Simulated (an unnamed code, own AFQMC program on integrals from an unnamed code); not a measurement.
# GeH₂ (triplet): quantum Monte Carlo beside coupled cluster at distance Ge1–H2 = 2.150 Å, cc-pVDZ

Aim: compute GeH₂ (triplet) with auxiliary-field quantum Monte Carlo on the same integrals as coupled cluster, and set the energies side by side.

Computed with the unnamed code, Gaussian basis, and an in-house AFQMC program on its integrals; all values are calculated. Level: cc-pVDZ, frozen cores.

To be run: Full CI; PBE (unrestricted); r2SCAN (unrestricted); PBE0 (unrestricted); B3LYP (unrestricted); wB97M-V (unrestricted); B2PLYP (unrestricted); CCSD(T) on ROHF; CCSDT(Q) on ROHF; Phaseless AFQMC, CISD trial on ROHF; Phaseless AFQMC, single-determinant trial on ROHF; CCSD(T) on UHF; CCSDT(Q) on UHF; Phaseless AFQMC, single-determinant trial on UHF; Phaseless AFQMC, CISD trial on UHF.

2 further runs of the same task are left out: 2 that didn't finish.

### Step 1. The system

The geometry derives from a PBE0/def2-TZVP stationary point (not a proven minimum). One bond is set to the value named and the two fragments are kept rigid. No spin-orbit coupling is included. The filled d shell of Ge may be among the frozen orbitals whatever the setting's name suggests; the logs give the count.

3 atoms, charge 0, spin multiplicity 3.

Atoms are counted from 1 here; the program's logs count them from 0.

Bond lengths: Ge1–H3 1.541 Å.

### Step 2. Full CI

The input, in.yaml:

```yaml
crystal:
  periodic: [false, false, false]
  atoms:
    - {symbol: Ge, position_ang: [0.000000, -0.024899, 0.007127]}
    - {symbol: H, position_ang: [0.000000, 1.049476, -1.855188]}
    - {symbol: H, position_ang: [0.000000, 0.744920, 1.341528]}
basis:
  gaussian: {orbitals: cc-pVDZ}
magnetization: {spin_polarized: false, initial_magnetization: 2}
correlation: {method: fci, electrons: outside_noble_gas}
```

On the command line:

```console
> dft run in.yaml --threads 1 --pin off --events-out ev --progress --plain --max-ram 1382MiB
```

What it wrote:

```text
Functional definition: HF
  name "HF"
  cite "Fock, Z. Phys. 61, 126 (1930) doi:10.1007/BF01340294"
  parent pbe
  exchange = exact_x
  correlation = 0
699 factors; integrals over basis functions are off by at most 2.3e-7 eV
mean field evaluation 1: about -56500.3542 eV, gradient 6.3e0 eV
mean field evaluation 2: about -56500.3646 eV, gradient 6.3e0 eV
mean field evaluation 4: about -56500.8245 eV, gradient 1.0e0 eV
mean field evaluation 8: about -56500.8524 eV, gradient 2.8e-1 eV
mean field -56500.85879703 eV, -2076.3682631334 hartree, gradient 6.5e-6 eV, S^2 2.000000; 0 other end points of the search recorded, 0 dependent functions left out
mean field evaluation 16: about -56500.4371 eV, gradient 5.7e0 eV
mean field evaluation 32: about -56501.1365 eV, gradient 4.5e-1 eV
14 core orbitals not correlated: weight in the atoms' cores, before any rotation towards them, 1.000 or more for the frozen orbitals, at most 0.000 for the correlated occupied ones
reference -56500.85879703 eV, -2076.3682631334 hartree; 4, 2 occupied and 19, 21 virtual orbitals, 699 factors
state -56503.79116696 eV, -2076.4760257404 hartree
Total energy: -56503.79116696 eV, -2076.4760257404 hartree
```

It took 5.5 s on 1 thread of Arm Neoverse V1, shared host.

From the report: 1,563,320 determinants, symmetry A''.

### Step 3. PBE (unrestricted)

in.yaml: that of step 2 with these lines changed.

```diff
@@ -8,3 +8,4 @@
   gaussian: {orbitals: cc-pVDZ}
-magnetization: {spin_polarized: false, initial_magnetization: 2}
-correlation: {method: fci, electrons: outside_noble_gas}
+magnetization: {spin_polarized: true, initial_magnetization: 2}
+hamiltonian: {xc: {name: PBE}}
+output: {orbitals: {seedname: orbitals}}
```

Same command.

What it wrote:

```text
Functional definition: PBE
  name "PBE"
  cite "Perdew, Burke & Ernzerhof, Phys. Rev. Lett. 77, 3865 (1996) doi:10.1103/PhysRevLett.77.3865"
  parent pbe
  parameter kappa = 0.804
  parameter beta = 0.06672455060314922
  exchange = pbe_x(kappa = kappa, mu = beta*pi^2/3)
  correlation = pbe_c(beta = beta)
413 factors; integrals over basis functions are off by at most 1.2e-3 eV
mean field evaluation 1: about -56537.1024 eV, gradient 6.2e0 eV
mean field evaluation 2: about -56537.2087 eV, gradient 4.7e0 eV
mean field evaluation 4: about -56537.4144 eV, gradient 2.5e-1 eV
mean field evaluation 8: about -56537.4135 eV, gradient 1.3e-2 eV
mean field evaluation 16: about -56535.1253 eV, gradient 5.2e0 eV
mean field -56537.41353738 eV, -2077.7116250632 hartree, gradient 2.9e-5 eV, S^2 2.006756; 3 other end points of the search recorded, 0 dependent functions left out
reference -56537.41356694 eV, -2077.7116261498 hartree; 18, 16 occupied and 19, 21 virtual orbitals, 413 factors
Total energy: -56537.41356694 eV, -2077.7116261498 hartree
```

It took 1.4 s on 1 thread of Arm Neoverse V1, shared host.

From the report: ⟨S²⟩ of the determinant 2.007 (pure triplet: 2.00).

### Step 4. r2SCAN (unrestricted)

in.yaml: that of step 3 with these lines changed.

```diff
@@ -9,3 +9,2 @@
 magnetization: {spin_polarized: true, initial_magnetization: 2}
-hamiltonian: {xc: {name: PBE}}
-output: {orbitals: {seedname: orbitals}}
+hamiltonian: {xc: {name: r2SCAN}}
```

Launched as before.

What it wrote:

```text
Functional definition: r2SCAN
  name "r2SCAN"
  cite "Furness, Kaplan, Ning, Perdew & Sun, J. Phys. Chem. Lett. 11, 8208 (2020) doi:10.1021/acs.jpclett.0c02405"
  cite "Furness, Kaplan, Ning, Perdew & Sun, J. Phys. Chem. Lett. 11, 9248 (2020) doi:10.1021/acs.jpclett.0c03077"
  parent r2scan
  parameter k0 = 0.174
  parameter k1 = 0.065
  parameter a1 = 4.9479
  exchange = r2scan_x(k0 = k0, k1 = k1, a1 = a1)
  correlation = r2scan_c
413 factors; integrals over basis functions are off by at most 1.2e-3 eV
mean field evaluation 1: about -56545.5044 eV, gradient 5.2e0 eV
mean field evaluation 2: about -56545.6502 eV, gradient 3.2e0 eV
mean field evaluation 4: about -56545.7504 eV, gradient 3.7e-1 eV
mean field evaluation 8: about -56545.7539 eV, gradient 5.3e-2 eV
mean field evaluation 16: about -56545.7541 eV, gradient 6.2e-5 eV
mean field -56545.75405128 eV, -2078.0181332960 hartree, gradient 6.2e-5 eV, S^2 2.025497; 0 other end points of the search recorded, 0 dependent functions left out
reference -56545.75406055 eV, -2078.0181336365 hartree; 18, 16 occupied and 19, 21 virtual orbitals, 413 factors
Total energy: -56545.75406055 eV, -2078.0181336365 hartree
```

It took 1.9 s on 1 thread of Arm Neoverse V1, shared host.

From the report: ⟨S²⟩ of the determinant 2.025 (pure triplet: 2.00).

### Step 5. PBE0 (unrestricted)

in.yaml: that of step 4 with these lines changed.

```diff
@@ -9,2 +9,3 @@
 magnetization: {spin_polarized: true, initial_magnetization: 2}
-hamiltonian: {xc: {name: r2SCAN}}
+hamiltonian: {xc: {name: PBE0}}
+output: {orbitals: {seedname: orbitals}}
```

Same command.

What it wrote:

```text
Functional definition: PBE0
  name "PBE0"
  cite "Adamo & Barone, J. Chem. Phys. 110, 6158 (1999) doi:10.1063/1.478522"
  cite "Perdew, Burke & Ernzerhof, Phys. Rev. Lett. 77, 3865 (1996) doi:10.1103/PhysRevLett.77.3865"
  parent pbe
  parameter a = 0.25
  parameter kappa = 0.804
  parameter beta = 0.06672455060314922
  exchange = (1 - a)*pbe_x(kappa = kappa, mu = beta*pi^2/3) + a*exact_x
  correlation = pbe_c(beta = beta)
413 factors; integrals over basis functions are off by at most 1.2e-3 eV
mean field evaluation 1: about -56538.6639 eV, gradient 4.2e0 eV
mean field evaluation 2: about -56538.8015 eV, gradient 2.0e0 eV
mean field evaluation 4: about -56538.8390 eV, gradient 5.7e-1 eV
mean field evaluation 8: about -56538.8547 eV, gradient 6.3e-2 eV
mean field evaluation 16: about -56538.8549 eV, gradient 2.7e-4 eV
mean field -56538.85492708 eV, -2077.7645951580 hartree, gradient 7.3e-5 eV, S^2 2.020103; 0 other end points of the search recorded, 0 dependent functions left out
reference -56538.85494934 eV, -2077.7645959760 hartree; 18, 16 occupied and 19, 21 virtual orbitals, 413 factors
Total energy: -56538.85494934 eV, -2077.7645959760 hartree
```

It took 1.1 s on 1 thread of Arm Neoverse V1, shared host.

From the report: ⟨S²⟩ of the determinant 2.020 (pure triplet: 2.00).

### Step 6. B3LYP (unrestricted)

in.yaml: that of step 5 with these lines changed.

```diff
@@ -9,3 +9,2 @@
 magnetization: {spin_polarized: true, initial_magnetization: 2}
-hamiltonian: {xc: {name: PBE0}}
-output: {orbitals: {seedname: orbitals}}
+hamiltonian: {xc: {name: B3LYP}}
```

Launched as before.

What it wrote, shortened:

```text
Functional definition: B3LYP
  name "B3LYP"
  cite "Stephens, Devlin, Chabalowski & Frisch, J. Phys. Chem. 98, 11623 (1994) doi:10.1021/j100096a001"
  cite "Becke, Phys. Rev. A 38, 3098 (1988) doi:10.1103/PhysRevA.38.3098"
  cite "Lee, Yang & Parr, Phys. Rev. B 37, 785 (1988) doi:10.1103/PhysRevB.37.785"
  cite "Vosko, Wilk & Nusair, Can. J. Phys. 58, 1200 (1980) doi:10.1139/p80-159"
[...]
413 factors; integrals over basis functions are off by at most 1.2e-3 eV
[...]
mean field -56547.45001951 eV, -2078.0804589787 hartree, gradient 4.4e-5 eV, S^2 2.017870; 0 other end points of the search recorded, 0 dependent functions left out
reference -56547.45021140 eV, -2078.0804660307 hartree; 18, 16 occupied and 19, 21 virtual orbitals, 413 factors
Total energy: -56547.45021140 eV, -2078.0804660307 hartree
```

Run time: 1.1 s. Hardware: 1 thread of Arm Neoverse V1, shared host.

From the report: ⟨S²⟩ of the determinant 2.018 (pure triplet: 2.00).

### Step 7. wB97M-V (unrestricted)

in.yaml: that of step 6 with these lines changed.

```diff
@@ -9,2 +9,3 @@
 magnetization: {spin_polarized: true, initial_magnetization: 2}
-hamiltonian: {xc: {name: B3LYP}}
+hamiltonian: {xc: {name: wB97M-V}}
+output: {orbitals: {seedname: orbitals}}
```

Same command.

What it wrote, shortened:

```text
Functional definition: wB97M-V
  name "wB97M-V"
  cite "Mardirossian & Head-Gordon, J. Chem. Phys. 144, 214110 (2016) doi:10.1063/1.4952647"
  cite "Becke, J. Chem. Phys. 107, 8554 (1997) doi:10.1063/1.475007"
  cite "Vydrov & Van Voorhis, J. Chem. Phys. 133, 244103 (2010) doi:10.1063/1.3521275"
  # Of w^i u^j: cxij and so on, Table III.
[...]
  gx(w, u) = 1 - cx + cx01*u + cx10*w
  gss(w, u) = css00 + css04*u^4 + css10*w + css20*w^2 + css43*w^4*u^3
  gos(w, u) = cos00 + cos10*w + (cos20 + cos21*u)*w^2 + (cos60 + cos61*u)*w^6
[...]
      + integral(e_c_pw_mod_opposite_spin*gos(b97_w_opposite, b97_u_opposite)) + vv10(b, c)
413 factors; integrals over basis functions are off by at most 1.2e-3 eV
122 factors; integrals over basis functions are off by at most 1.3e-5 eV
[...]
mean field -56542.55598772 eV, -2077.9006066278 hartree, gradient 4.1e-5 eV, S^2 2.023658; 0 other end points of the search recorded, 0 dependent functions left out
reference -56542.55601681 eV, -2077.9006076967 hartree; 18, 16 occupied and 19, 21 virtual orbitals, 413 factors
Total energy: -56542.55601681 eV, -2077.9006076967 hartree
```

Run time: 4.8 s. Hardware: 1 thread of Arm Neoverse V1, shared host.

From the report: ⟨S²⟩ of the determinant 2.024 (pure triplet: 2.00).

### Step 8. B2PLYP (unrestricted)

in.yaml: that of step 7 with these lines changed.

```diff
@@ -9,3 +9,3 @@
 magnetization: {spin_polarized: true, initial_magnetization: 2}
-hamiltonian: {xc: {name: wB97M-V}}
-output: {orbitals: {seedname: orbitals}}
+hamiltonian: {xc: {name: B2PLYP}}
+correlation: {electrons: outside_noble_gas}
```

Launched as before.

What it wrote, shortened:

```text
Functional definition: B2PLYP
  name "B2PLYP"
  cite "Grimme, J. Chem. Phys. 124, 034108 (2006) doi:10.1063/1.2148954"
  cite "Becke, Phys. Rev. A 38, 3098 (1988) doi:10.1103/PhysRevA.38.3098"
  cite "Lee, Yang & Parr, Phys. Rev. B 37, 785 (1988) doi:10.1103/PhysRevB.37.785"
[...]
413 factors; integrals over basis functions are off by at most 1.2e-3 eV
[...]
mean field -56533.85849627 eV, -2077.5809797123 hartree, gradient 3.2e-6 eV, S^2 2.049767; 0 other end points of the search recorded, 0 dependent functions left out
14 core orbitals not correlated: weight in the atoms' cores, before any rotation towards them, 0.999 or more for the frozen orbitals, at most 0.000 for the correlated occupied ones
reference -56533.85861869 eV, -2077.5809842110 hartree; 4, 2 occupied and 19, 21 virtual orbitals, 413 factors
second order -2.41423720 eV of doubles, -0.00000000 eV of singles
Total energy: -56534.51046273 eV, -2077.6049390379 hartree
```

It took 1.1 s on 1 thread of Arm Neoverse V1, shared host.

From the report: ⟨S²⟩ of the determinant 2.050 (pure triplet: 2.00).

### Step 9. CCSD(T) on ROHF

in.yaml: that of step 8 with these lines changed.

```diff
@@ -8,4 +8,3 @@
   gaussian: {orbitals: cc-pVDZ}
-magnetization: {spin_polarized: true, initial_magnetization: 2}
-hamiltonian: {xc: {name: B2PLYP}}
-correlation: {electrons: outside_noble_gas}
+magnetization: {spin_polarized: false, initial_magnetization: 2}
+correlation: {method: ccsd_t, electrons: outside_noble_gas, hamiltonian_folder: ham}
```

Launched as before.

What it wrote, shortened:

```text
Functional definition: HF
  name "HF"
  cite "Fock, Z. Phys. 61, 126 (1930) doi:10.1007/BF01340294"
  parent pbe
[...]
413 factors; integrals over basis functions are off by at most 1.2e-3 eV
[...]
mean field -56500.85874851 eV, -2076.3682613503 hartree, gradient 3.0e-6 eV, S^2 2.000000; 2 other end points of the search recorded, 0 dependent functions left out
[...]
determinant -56500.85874851 eV, -2076.3682613503 hartree, with singles and doubles -56503.67834383 eV, -2076.4718795669 hartree
determinant -56499.40247877 eV, -2076.3147444242 hartree, with singles and doubles -56501.92221244 eV, -2076.4073429287 hartree
determinant -56497.53342023 eV, -2076.2460577899 hartree, with singles and doubles -56501.15936872 eV, -2076.3793089393 hartree
14 core orbitals not correlated: weight in the atoms' cores, before any rotation towards them, 1.000 or more for the frozen orbitals, at most 0.000 for the correlated occupied ones
reference -56500.85874851 eV, -2076.3682613503 hartree; 4, 2 occupied and 19, 21 virtual orbitals, 413 factors
second order -2.02982870 eV of doubles, -0.05183481 eV of singles
cycle   1  -2.81999935 eV  change   -4.0e-4 eV  update   1.9e-3
[...]
cycle   9  -2.82105374 eV  change    1.5e-6 eV  update   2.2e-6
perturbative correction -0.08114054 eV, -0.0029818597 hartree
Total energy: -56503.76094279 eV, -2076.4749150228 hartree
```

Run time: 1.2 s. Hardware: 1 thread of Arm Neoverse V1, shared host.

From the report: correlation -2.9022 eV; T1 0.036; largest double amplitude 0.12.

This run also writes the integrals to the folder ham.

### Step 10. CCSDT(Q) on ROHF

in.yaml: that of step 9 with these lines changed.

```diff
@@ -9,2 +9,2 @@
 magnetization: {spin_polarized: false, initial_magnetization: 2}
-correlation: {method: ccsd_t, electrons: outside_noble_gas, hamiltonian_folder: ham}
+correlation: {method: ccsdt_q, electrons: outside_noble_gas}
```

Same command.

What it wrote, shortened:

```text
Functional definition: HF
  name "HF"
  cite "Fock, Z. Phys. 61, 126 (1930) doi:10.1007/BF01340294"
  parent pbe
[...]
699 factors; integrals over basis functions are off by at most 2.3e-7 eV
[...]
mean field -56500.85879703 eV, -2076.3682631334 hartree, gradient 6.5e-6 eV, S^2 2.000000; 2 other end points of the search recorded, 0 dependent functions left out
[...]
determinant -56500.85879703 eV, -2076.3682631334 hartree, with singles and doubles -56503.67839797 eV, -2076.4718815567 hartree
determinant -56499.40253659 eV, -2076.3147465493 hartree, with singles and doubles -56501.92226974 eV, -2076.4073450345 hartree
determinant -56497.53347623 eV, -2076.2460598477 hartree, with singles and doubles -56501.15940491 eV, -2076.3793102690 hartree
14 core orbitals not correlated: weight in the atoms' cores, before any rotation towards them, 1.000 or more for the frozen orbitals, at most 0.000 for the correlated occupied ones
reference -56500.85879703 eV, -2076.3682631334 hartree; 4, 2 occupied and 19, 21 virtual orbitals, 699 factors
second order -2.02986403 eV of doubles, -0.05183612 eV of singles
cycle   1  -2.54184676 eV  change   -4.6e-1 eV  update   7.3e-2
[...]
cycle  19  -2.93017330 eV  change    1.2e-7 eV  update   2.4e-7
perturbative correction -0.00214981 eV, -0.0000790040 hartree
Total energy: -56503.79112014 eV, -2076.4760240201 hartree
```

Wall time 4 s (1 thread of Arm Neoverse V1, shared host).

From the report: correlation -2.9323 eV; T1 0.037; largest double amplitude 0.14.

### Step 11. Phaseless AFQMC, CISD trial on ROHF

It reads the integrals that the CCSD(T) run on this determinant wrote.

On the command line:

```console
> afqmc ham --method phaseless --trial cisd --walkers 110 --populations 1 --least-time 40 --time-step 0.005 --steps-per-block 50 --equilibration-blocks 40 --max-blocks 300 --target-error 0.00058 --factor-cut 1e-05 --start spin_pure --seed 1944 --release-times 0.24,0.5,1,1.5 --release-step 0.02 --release-every 4 --taylor-order 6
```

What it wrote:

```text
orbitals 23  electrons 4 2  factors 162 of 413
reference energy -2076.36826135 Eh
CCSD correlation -0.10367164 Eh in 13 cycles, weight of the determinant in the CISD state 0.8959
energy of the start -2076.471932 Eh
 block  time / (1/Eh)  mean weight  energy / Eh
     1     0.250  1.0006  -2076.471459
     2     0.500  0.9996  -2076.471536
     3     0.750  0.9990  -2076.472262
     4     1.000  1.0002  -2076.472933
     5     1.250  0.9995  -2076.473364
     6     1.500  1.0003  -2076.473914
     7     1.750  0.9987  -2076.475284
     8     2.000  0.9995  -2076.475048
     9     2.250  0.9998  -2076.476248
    10     2.500  1.0002  -2076.476503
    11     2.750  0.9989  -2076.476190
    16     4.000  1.0003  -2076.477589
    21     5.250  1.0002  -2076.475844
    26     6.500  1.0011  -2076.476240
    31     7.750  1.0005  -2076.474578
    36     9.000  1.0002  -2076.476184
    41    10.250  0.9999  -2076.476245
    46    11.500  1.0005  -2076.475909
    51    12.750  1.0003  -2076.475550
    56    14.000  0.9998  -2076.476037
    61    15.250  1.0006  -2076.475468
    66    16.500  1.0003  -2076.473895
    71    17.750  1.0004  -2076.475293
    76    19.000  0.9999  -2076.475705
    81    20.250  1.0004  -2076.474077
    86    21.500  0.9995  -2076.475700
    91    22.750  1.0000  -2076.477107
    96    24.000  0.9997  -2076.476383
   101    25.250  1.0006  -2076.478574
   106    26.500  0.9990  -2076.476928
   111    27.750  0.9992  -2076.475170
   116    29.000  1.0008  -2076.476354
   121    30.250  0.9996  -2076.475140
   126    31.500  1.0002  -2076.476901
   131    32.750  1.0003  -2076.476014
   136    34.000  1.0000  -2076.474366
   141    35.250  1.0016  -2076.476007
   146    36.500  1.0004  -2076.477101
   151    37.750  0.9998  -2076.475706
   156    39.000  0.9994  -2076.477202
   161    40.250  1.0003  -2076.475492
   166    41.500  0.9990  -2076.475354
   171    42.750  0.9995  -2076.476997
   176    44.000  1.0000  -2076.478323
   181    45.250  0.9992  -2076.478055
   186    46.500  1.0002  -2076.476583
   191    47.750  1.0003  -2076.475143
   196    49.000  0.9987  -2076.475948
blocks merged  error / Eh  count
     1  0.000100  160
     2  0.000130  80
     4  0.000150  40
     8  0.000176  20
    16  0.000243  10
released: time / (1/Eh)  energy / Eh  error  mean overlap
  0.24  -2076.475967  0.000192  0.9997
  0.50  -2076.475940  0.000193  1.0051
  1.00  -2076.475824  0.000162  1.0082
  1.50  -2076.475635  0.000129  1.0126
energy -2076.475812 +/- 0.000176 Eh
```

Energy -56503.7853 ± 0.0048 eV. Caveats: constraint bias not in the error. The error still grows with block length (0.0041 to 0.0066 eV), so the bar may be too small.

### Step 12. Phaseless AFQMC, single-determinant trial on ROHF

It reads the integrals that the CCSD(T) run on this determinant wrote.

On the command line:

```console
> afqmc ham --method phaseless --trial hf --walkers 220 --populations 1 --least-time 40 --time-step 0.005 --steps-per-block 20 --equilibration-blocks 160 --max-blocks 600 --target-error 0.00174 --factor-cut 1e-05 --start spin_pure --seed 8566 --taylor-order 6
```

What it wrote:

```text
orbitals 23  electrons 4 2  factors 162 of 413
reference energy -2076.36826135 Eh
CCSD correlation -0.10367164 Eh in 13 cycles, weight of the determinant in the CISD state 0.8959
energy of the start -2076.368274 Eh
 block  time / (1/Eh)  mean weight  energy / Eh
     1     0.100  0.9999  -2076.382398
     2     0.200  0.9996  -2076.394753
     3     0.300  1.0008  -2076.402987
     4     0.400  1.0010  -2076.411020
     5     0.500  1.0005  -2076.418510
     6     0.600  1.0003  -2076.426215
     7     0.700  1.0005  -2076.428887
     8     0.800  1.0003  -2076.431541
     9     0.900  0.9996  -2076.433473
    10     1.000  0.9996  -2076.437377
    15     1.500  1.0002  -2076.450368
    29     2.900  0.9998  -2076.451731
    43     4.300  1.0006  -2076.467749
    57     5.700  1.0005  -2076.464474
    71     7.100  1.0002  -2076.465991
    85     8.500  1.0000  -2076.487913
    99     9.900  0.9999  -2076.478801
   113    11.300  1.0001  -2076.468161
   127    12.700  0.9998  -2076.477085
   141    14.100  0.9999  -2076.468822
   155    15.500  0.9997  -2076.478501
   169    16.900  1.0009  -2076.475754
   183    18.300  1.0003  -2076.475781
   197    19.700  1.0007  -2076.471196
   211    21.100  1.0005  -2076.463827
   225    22.500  0.9998  -2076.464843
   239    23.900  1.0003  -2076.465164
   253    25.300  0.9994  -2076.470283
   267    26.700  0.9997  -2076.471947
   281    28.100  0.9991  -2076.474999
   295    29.500  1.0005  -2076.474936
   309    30.900  0.9993  -2076.473660
   323    32.300  0.9998  -2076.468513
   337    33.700  1.0002  -2076.472776
   351    35.100  1.0009  -2076.474080
   365    36.500  1.0001  -2076.476063
   379    37.900  1.0003  -2076.484779
   393    39.300  1.0006  -2076.468826
   407    40.700  1.0011  -2076.471104
   421    42.100  0.9999  -2076.475734
   435    43.500  0.9999  -2076.464337
   449    44.900  1.0004  -2076.479968
   463    46.300  0.9998  -2076.466637
   477    47.700  1.0006  -2076.480246
   491    49.100  1.0001  -2076.465643
   505    50.500  1.0002  -2076.473259
   519    51.900  1.0001  -2076.478481
   533    53.300  1.0001  -2076.472821
   547    54.700  1.0002  -2076.475290
blocks merged  error / Eh  count
     1  0.000269  400
     2  0.000356  200
     4  0.000461  100
     8  0.000561  50
    16  0.000692  25
    32  0.000691  12
energy -2076.472499 +/- 0.000692 Eh
```

Energy -56503.6952 ± 0.0188 eV. Caveats: constraint bias not in the error.

(Continued in part 2 of 2.)
